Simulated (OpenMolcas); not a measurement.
**Pt⁴⁺ among point charges: CASSCF and CASPT2 levels and susceptibility**

Aim: the splitting of the states of Pt⁴⁺ in the field of 6 point charges, its lowest levels with spin-orbit coupling and its magnetic susceptibility.

Method: state-averaged CASSCF and CASPT2, spin-orbit coupling by RASSI with atomic mean-field integrals. Code: OpenMolcas 26.06.

## Step 1: What is computed

- Species: Pt⁴⁺ (platinum, Z = 78, 74 electrons)
- Basis: ANO-RCC-VTZP [8s7p5d3f1g], 84 functions
- Scalar Hamiltonian: DKH2, point nucleus
- Inactive shells: 1s 2s 2p 3s 3p 3d 4s 4p 4d 4f 5s 5p
- Active space: 6 electrons in 5 orbitals (5d)
- Some configurations of this space: 5d⁶
- Orbitals: optimised for each spin and parity, averaged over all roots

Outer shells as boxes (Hund's rule):

5d6
```
5d [↑↓][↑ ][↑ ][↑ ][↑ ]
```

The ion sits among 6 point charges of -1.2 e arranged as a tetragonal octahedron (D4h), 2.17 Å from the ion, with the axial distance 2.279 Å.

The work runs as a chain of OpenMolcas steps in one folder; each step below is one input file. Labels, J, g values, rates, χT and fits are worked out afterwards by a script from the matrices that RASSI stores. The input lists half of the charges; inversion (Group=XYZ) makes the rest.

## Step 2: Basis and integrals

File a.inp:

```
&GATEWAY
Coord
1

Pt 0.0 0.0 0.0
Basis=ANO-RCC-VTZP
Group=XYZ
NoMove
AngMom=0.0 0.0 0.0
AMFI
XField
3 Angstrom 0
2.170000 0.000000 0.000000 -1.200000
0.000000 2.170000 0.000000 -1.200000
0.000000 0.000000 2.278500 -1.200000
&SEWARD
```

Started as:

```console
$ OMP_NUM_THREADS=1 MOLCAS_MEM=1689 MOLCAS_PROJECT=a pymolcas a.inp > a.log
```

The log of the run:

```text
Basis set label: PT.ANO-RCC...8S7P5D3F1G.

      Electronic valence basis set:
      ------------------
      Associated Effective Charge  78.000000 au
      Associated Actual Charge     78.000000 au
      Nuclear Model: Point charge

      Shell  nPrim  nBasis  Cartesian Spherical Contaminant
         s      24       8        X
         p      21       7        X
         d      15       5                 X
         f      11       3                 X
         g       4       1                 X
                  Relativistic Douglas-Kroll-Hess integrals:
                    - DKH order of Hamiltonian: 2
                    - DKH order of Properties : 0
                  Atomic mean-field integrals
```

## Step 3: CASSCF: quintets of even parity, 5 roots

File a.inp:

```
&RASSCF
FileOrb=start.orb
Symmetry=1
Spin=5
nActEl=6 0 0
Inactive=15 19
Ras2=5 0
CIRoot=5 5 1
SDav=5
CIMx=300
Iter=120 100
PrWF=0.3
OrbListing=Nothing
MaxOrb=0
>>> COPY $Project.JobIph JOB001
```

Started as:

```console
$ OMP_NUM_THREADS=1 MOLCAS_MEM=1689 MOLCAS_PROJECT=a pymolcas a.inp > a.log
```

start.orb holds the contracted functions of the basis, ordered by shell, or the orbitals of the step before.

The log of the run, shortened:

```text
[...]
      Number of active orbitals                  5
[...]
      Spin quantum number                      2.0
[...]
      Active orbitals                            5   0
[...]
      Number of CSFs                             5
      Number of root(s) required                 5
[...]
      Convergence after  9 iterations
[...]
      Natural orbitals and occupation numbers for root  1
      sym 1:   2.000000   1.000000   1.000000   1.000000   1.000000
      Natural orbitals and occupation numbers for root  2
      sym 1:   1.000000   1.000000   1.000000   2.000000   1.000000
      Natural orbitals and occupation numbers for root  3
      sym 1:   2.000000   1.000000   1.000000   1.000000   1.000000
::    RASSCF root number  1 Total energy: -18399.30819558
::    RASSCF root number  2 Total energy: -18399.30819558
::    RASSCF root number  3 Total energy: -18399.30527752
::    RASSCF root number  4 Total energy: -18399.29540885
::    RASSCF root number  5 Total energy: -18399.28933288
```

## Step 4: Reference wave functions, triplets of even parity, 45 roots

File a.inp:

```
&RASSCF
FileOrb=start.orb
Symmetry=1
Spin=3
nActEl=6 0 0
Inactive=15 19
Ras2=5 0
CIRoot=45 45 1
SDav=45
CIMx=300
Iter=120 100
PrWF=0.3
OrbListing=Nothing
MaxOrb=0
>>> COPY $Project.JobIph JOB002
```

The log of the run, shortened:

```text
[...]
      Number of active orbitals                  5
[...]
      Spin quantum number                      1.0
[...]
      Active orbitals                            5   0
[...]
      Number of CSFs                            45
      Number of root(s) required                45
[...]
      Convergence after  7 iterations
[...]
      Natural orbitals and occupation numbers for root  1
      sym 1:   1.777673   1.822268   0.221000   1.128290   1.050769
      Natural orbitals and occupation numbers for root  2
      sym 1:   1.777673   1.128290   1.050769   1.822268   0.221000
      Natural orbitals and occupation numbers for root  3
      sym 1:   1.106371   1.814385   0.229702   1.814385   1.035156
::    RASSCF root number  1 Total energy: -18399.22678737
::    RASSCF root number  2 Total energy: -18399.22678737
::    RASSCF root number  3 Total energy: -18399.22463969
[...]
::    RASSCF root number 27 Total energy: -18399.18289930
::    RASSCF root number 28 Total energy: -18399.17982267
::    RASSCF root number 29 Total energy: -18399.17980326
::    RASSCF root number 30 Total energy: -18399.17980326
```

## Step 5: Reference wave functions, singlets of even parity, 50 roots

File a.inp:

```
&RASSCF
FileOrb=start.orb
Symmetry=1
Spin=1
nActEl=6 0 0
Inactive=15 19
Ras2=5 0
CIRoot=50 50 1
SDav=50
CIMx=300
Iter=120 100
PrWF=0.3
OrbListing=Nothing
MaxOrb=0
>>> COPY $Project.JobIph JOB003
```

Started as:

```console
$ OMP_NUM_THREADS=1 MOLCAS_MEM=1689 MOLCAS_PROJECT=a pymolcas a.inp > a.log
```

The log of the run, shortened:

```text
[...]
      Number of active orbitals                  5
[...]
      Spin quantum number                      0.0
[...]
      Active orbitals                            5   0
[...]
      Number of CSFs                            50
      Number of root(s) required                50
[...]
      Convergence after  7 iterations
[...]
      Natural orbitals and occupation numbers for root  1
      sym 1:   1.892725   1.898569   0.144155   1.898569   0.165983
      Natural orbitals and occupation numbers for root  2
      sym 1:   1.909234   1.156652   0.279954   1.791478   0.862682
      Natural orbitals and occupation numbers for root  3
      sym 1:   1.909234   1.791478   0.279954   1.156652   0.862682
::    RASSCF root number  1 Total energy: -18399.19380592
::    RASSCF root number  2 Total energy: -18399.18471385
::    RASSCF root number  3 Total energy: -18399.18471385
[...]
::    RASSCF root number 27 Total energy: -18399.12191627
::    RASSCF root number 28 Total energy: -18399.11965386
::    RASSCF root number 29 Total energy: -18399.10639832
::    RASSCF root number 30 Total energy: -18399.10510352
```

## Step 6: RASSI: spin-orbit coupling between the states

File a.inp:

```
&RASSI
NrOfJobIphs=3 5 45 50
1 2 3 4 5
1 2 3 4 5 6 7 8 9 10 11 12 13 14 15 16 17 18 19 20 21 22 23 24 25 26 27
28 29 30 31 32 33 34 35 36 37 38 39 40 41 42 43 44 45
1 2 3 4 5 6 7 8 9 10 11 12 13 14 15 16 17 18 19 20 21 22 23 24 25 26 27
28 29 30 31 32 33 34 35 36 37 38 39 40 41 42 43 44 45 46 47 48 49 50
IphNames
JOB001
JOB002
JOB003
EJob
SpinOrbit
DIPRint=1.0
SOCoupling=1000.0
Subsets=2
Property=9
'ANGMOM' 1 'ANGMOM' 2 'ANGMOM' 3 'MLTPL  1' 1 'MLTPL  1' 2 'MLTPL  1' 3
'AMFI' 1 'AMFI' 2 'AMFI' 3
SOProperty=3
'ANGMOM' 1 'ANGMOM' 2 'ANGMOM' 3
```

The log of the run, shortened:

```text
SPIN-FREE ENERGIES:
  (Shifted by EMIN (a.u.) =     -18399.3081955837)
 SF State       Relative EMIN(au)   Rel lowest level(eV)    D:o, cm**(-1)      L_eff
     1             0.0000000000        0.0000000000              0.0000         2.0
     2             0.0000000000        0.0000000000              0.0000         2.0
     3             0.0029180602        0.0794044621            640.4402         2.0
     4             0.0127867326        0.3479447209           2806.3634         2.0
     5             0.0188626992        0.5132801927           4139.8839         2.0
     6             0.0814082152        2.2152303879          17867.0380         4.4
     7             0.0814082152        2.2152303879          17867.0380         4.4
     8             0.0835558963        2.2736717684          18338.3995         4.4
     9             0.0876910719        2.3861956266          19245.9657         4.7
    10             0.0886727524        2.4129085149          19461.4196         4.8
[...]
Eigenvalues of complex Hamiltonian:
   -----------------------------------
  (Shifted by EMIN (a.u.) =     -18399.3081955837)
 SO State       Relative EMIN(au)   Rel lowest level(eV)    D:o, cm**(-1)     J-value
     1            -0.0408217000        0.0000000000              0.0000         3.5
     2            -0.0403148284        0.0137926765            111.2454         3.6
     3            -0.0403148284        0.0137926765            111.2454         3.6
     4            -0.0401922038        0.0171294630            138.1584         3.5
     5            -0.0400452782        0.0211275135            170.4049         3.9
     6            -0.0394437046        0.0374971647            302.4350         3.2
     7            -0.0394437046        0.0374971649            302.4350         3.2
     8            -0.0364362087        0.1193352957            962.5041         1.6
     9            -0.0361955110        0.1258850134           1015.3311         1.6
    10            -0.0110471160        0.8102077041           6534.7658         2.2
    11            -0.0110471160        0.8102077042           6534.7658         2.2
[...]
```

These steps: 29 s of run time, 1 thread of Arm Neoverse V1, shared host.

States without spin-orbit coupling:

| state | degeneracy | E (cm-1) | free-ion L (%) |
| --- | --- | --- | --- |
| 5E | 2 | 0 | D (100) |
| 5B2 | 1 | 640 | D (100) |
| 5A1 | 1 | 2806 | D (100) |
| 5B1 | 1 | 4140 | D (100) |
| 3E | 2 | 17867 | H (73) |
| 3A2 | 1 | 18338 | H (73) |
| 3B2 | 1 | 19246 | H (79) |
| 3E | 2 | 19461 | H (88) |
| 3A2 | 1 | 20325 | H (69) |
| 3E | 2 | 20578 | H (66) |
| 3B1 | 1 | 21674 | H (85) |
| 3A1 | 1 | 21734 | H (95) |
| 3B2 | 1 | 22797 | G (56) |
| 3E | 2 | 22832 | P (44) |
| 3A2 | 1 | 23079 | P (66) |
| 3E | 2 | 23403 | G (45) |
| 3E | 2 | 24532 | F (44) |
| 3B1 | 1 | 24864 | F (92) |
| 3E | 2 | 25093 | F (62) |
| 1A1 | 1 | 25106 | I (54) |
| 3A2 | 1 | 25208 | F (41) |
| 3B2 | 1 | 25250 | F (64) |
| 3A1 | 1 | 25857 | G (95) |
| 3B1 | 1 | 26397 | G (76) |

With spin-orbit coupling:

```
E (cm-1)  Degeneracy  Label  2S+1               g
     0.0           1     B2     5                
   111.2           2      E     5  0.00 0.00 1.12
   138.2           1     B1     5                
   170.4           1     A1     5                
   302.4           2      E     5  0.00 0.00 5.02
   962.5           1     A1     5                
    1015           1     A2     5                
    6535           2      E     5  0.00 0.00 3.91
    6745           1     B2     5                
    7002           1     A2     5                
    7244           2      E     5  0.00 0.00 5.08
    8297           1     B1     5                
    8615           1     A1     5                
    8789           1     B2     5                
    9489           2      E     5  0.00 0.00 0.77
   10096           1     B1     5                
   11918           2      E     5  0.00 0.00 2.23
   12517           1     A1     5                
   12629           1     A2     5                
   17218           1     A1     3                
   18146           2      E     3  0.00 0.00 0.81
   18486           1     B1     3                
   18786           1     A2     3                
   19139           1     A1     3
```

The table of states holds 24 of 76 computed; the rest, higher up, is left out. Principal g values are given for doublets only; a zero marks a field direction without first-order Zeeman splitting.

Powder χT (cm³ K/mol): 0.13 at 2 K, 0.32 at 5 K, 0.63 at 10 K, 1.26 at 20 K, 2.95 at 50 K, 4.24 at 100 K, 4.65 at 150 K, 4.82 at 200 K, 4.92 at 250 K, 4.97 at 300 K.

Orbitals of the lowest block (energies include the constant potential of the surroundings):

```csv
shell,space,energy (hartree),mean occupation,⟨r²⟩ (bohr²)
1s,inactive,-2890.4147,2.000,0.000375
2s,inactive,-513.8191,2.000,0.00612
2p,inactive,-447.5851,6.000,0.00512
3s,inactive,-123.3107,2.000,0.0398
3p,inactive,-103.5623,6.000,0.0407
3d,inactive,-81.0560,10.000,0.0340
4s,inactive,-27.9480,2.000,0.195
4p,inactive,-21.3192,6.000,0.220
4d,inactive,-12.8901,10.000,0.253
4f,inactive,-3.5301,14.000,0.316
5s,inactive,-4.5405,2.000,1.03
5p,inactive,-2.6606,6.000,1.33
5d,RAS2,,6.000,2.32
```

## Step 7: CASPT2: IPEA 0.25, imaginary shift 0.1 (closed shells correlated: 5s 5p)

File a.inp:

```
>>> COPY JOB001 $Project.JobIph
&CASPT2
Multistate=5 1 2 3 4 5
NoMult
Frozen=14 16
IPEA=0.25
Imaginary=0.1
MaxIter=60
WThr=0.0 0.3 0.05
PrWF=0.5
NoMix
>>> COPY JOB002 $Project.JobIph
&CASPT2
Multistate=45 1 2 3 4 5 6 7 8 9 10 11 12 13 14 15 16 17 18 19 20 21 22
23 24 25 26 27 28 29 30 31 32 33 34 35 36 37 38 39 40 41 42 43 44 45
NoMult
Frozen=14 16
IPEA=0.25
Imaginary=0.1
MaxIter=60
WThr=0.0 0.3 0.05
PrWF=0.5
NoMix
>>> COPY JOB003 $Project.JobIph
&CASPT2
Multistate=50 1 2 3 4 5 6 7 8 9 10 11 12 13 14 15 16 17 18 19 20 21 22
23 24 25 26 27 28 29 30 31 32 33 34 35 36 37 38 39 40 41 42 43 44 45 46
47 48 49 50
NoMult
Frozen=14 16
IPEA=0.25
Imaginary=0.1
MaxIter=60
WThr=0.0 0.3 0.05
PrWF=0.5
NoMix
```

The log of the run, shortened:

```text
[...]
      Active orbitals                            5   0
[...]
      E2 (Variational):          -0.3355710497
      Total energy:          -18399.6437666335
[...]
::    CASPT2 Root  1     Total energy: -18399.64376663
::    CASPT2 Root  2     Total energy: -18399.64376666
[...]
::    CASPT2 Root 27     Total energy: -18399.47751693
::    CASPT2 Root 28     Total energy: -18399.47594690
::    CASPT2 Root 29     Total energy: -18399.47078128
::    CASPT2 Root 30     Total energy: -18399.46891561
```

This run took 18 s in all on 1 thread of Arm Neoverse V1, shared host.

SS-CASPT2: lowest energy less the reference's lowest, -0.3356 hartree; reference weights 0.936 to 0.951.

Spin-free states, with their symmetry labels:

```csv
state,degeneracy,E (cm-1),free-ion L (%)
5E,2,0,D (100)
5B2,1,770,D (100)
5A1,1,3059,D (100)
5B1,1,4372,D (100)
3E,2,16968,H (73)
3A2,1,17455,H (73)
3B2,1,17739,H (79)
3E,2,18073,H (88)
3A2,1,19092,H (69)
3E,2,19131,H (66)
3B1,1,20095,H (85)
3A1,1,20263,H (95)
3B2,1,20409,G (56)
3E,2,20417,P (44)
3A2,1,20754,P (66)
3E,2,21263,G (45)
3E,2,22269,F (44)
3E,2,22383,F (62)
3B2,1,22512,F (64)
3B1,1,22589,F (92)
3A1,1,23012,G (95)
3A2,1,23275,F (41)
3B1,1,23777,G (76)
1A1,1,24023,I (54)
```

With spin-orbit coupling:

| E (cm-1) | Degeneracy | Label | 2S+1 | g |
| --- | --- | --- | --- | --- |
| 0 | 1 | B2 | 5 |  |
| 120 | 1 | B1 | 5 |  |
| 130 | 2 | E | 5 | 0.00 0.00 2.47 |
| 220 | 1 | A1 | 5 |  |
| 320 | 2 | E | 5 | 0.00 0.00 3.64 |
| 1010 | 1 | A1 | 5 |  |
| 1050 | 1 | A2 | 5 |  |
| 6150 | 2 | E | 5 | 0.00 0.00 3.59 |
| 6290 | 1 | B2 | 5 |  |
| 7150 | 1 | A2 | 5 |  |
| 7440 | 2 | E | 5 | 0.00 0.00 4.38 |
| 7720 | 1 | B1 | 5 |  |
| 8000 | 1 | A1 | 5 |  |
| 8920 | 1 | B2 | 5 |  |
| 9470 | 2 | E | 5 | 0.00 0.00 1.17 |
| 10310 | 1 | B1 | 5 |  |
| 11870 | 2 | E | 5 | 0.00 0.00 2.27 |
| 12230 | 1 | A1 | 5 |  |
| 12610 | 1 | A2 | 5 |  |
| 16340 | 1 | A1 | 3 |  |
| 16970 | 2 | E | 3 | 0.00 0.00 0.89 |
| 17240 | 1 | B1 | 3 |  |
| 17440 | 1 | A2 | 3 |  |
| 17810 | 1 | A1 | 3 |  |

Powder χT (cm³ K/mol): 0.11 at 2 K, 0.28 at 5 K, 0.57 at 10 K, 1.13 at 20 K, 2.67 at 50 K, 3.98 at 100 K, 4.46 at 150 K, 4.67 at 200 K, 4.78 at 250 K, 4.85 at 300 K.

## Step 8: The methods side by side

A. CASSCF
B. SS-CASPT2, IPEA 0.25, imaginary shift 0.1 (closed shells correlated: 5s 5p)

```
method  ground state  first state of that spin (cm-1)  first gap with spin-orbit (cm-1)  χT at 300 K
     A            5E                        5B2 640.4                             111.2         4.97
     B            5E                        5B2 770.3                             121.9         4.85
```

## Step 9: Summary of results

| quantity | value |
| --- | --- |
| method | SS-CASPT2, IPEA 0.25, imaginary shift 0.1 (closed shells correlated: 5s 5p) |
| spin-free ground state | 5E, 2-fold in its orbital part |
| first state of the same spin within the active space | 5B2 at 770 cm⁻¹ |
| lowest level | 1-fold B2 |
| next level | 121.9 cm⁻¹ |
| χT at 300 K | 4.85 cm³ K/mol |
| effective moment at 300 K | 6.23 μB |

Cost by method:

```csv
method,time of its own steps,time with the reference
A. CASSCF,29 s,29 s
"B. SS-CASPT2, IPEA 0.25, imaginary shift 0.1, +5s 5p",18 s,47 s
```

Times are of one thread on a shared host.

The spin-free ground state (5E) comes to 100 % from free-ion D terms and keeps the highest spin of the shell. χT at 300 K is 4.85, against 3.01 cm³ K/mol for the spin alone, so orbital moment adds to it. An active space of the d shell alone favours high spin; real ions in strong fields can be low spin. The field of point charges can differ much from that of real complexes. With metal d orbitals alone active, the gaps between spin states are rough; where two lie within a few thousand cm-1, their order is open. This is an electrostatic model: the charges have no orbitals.
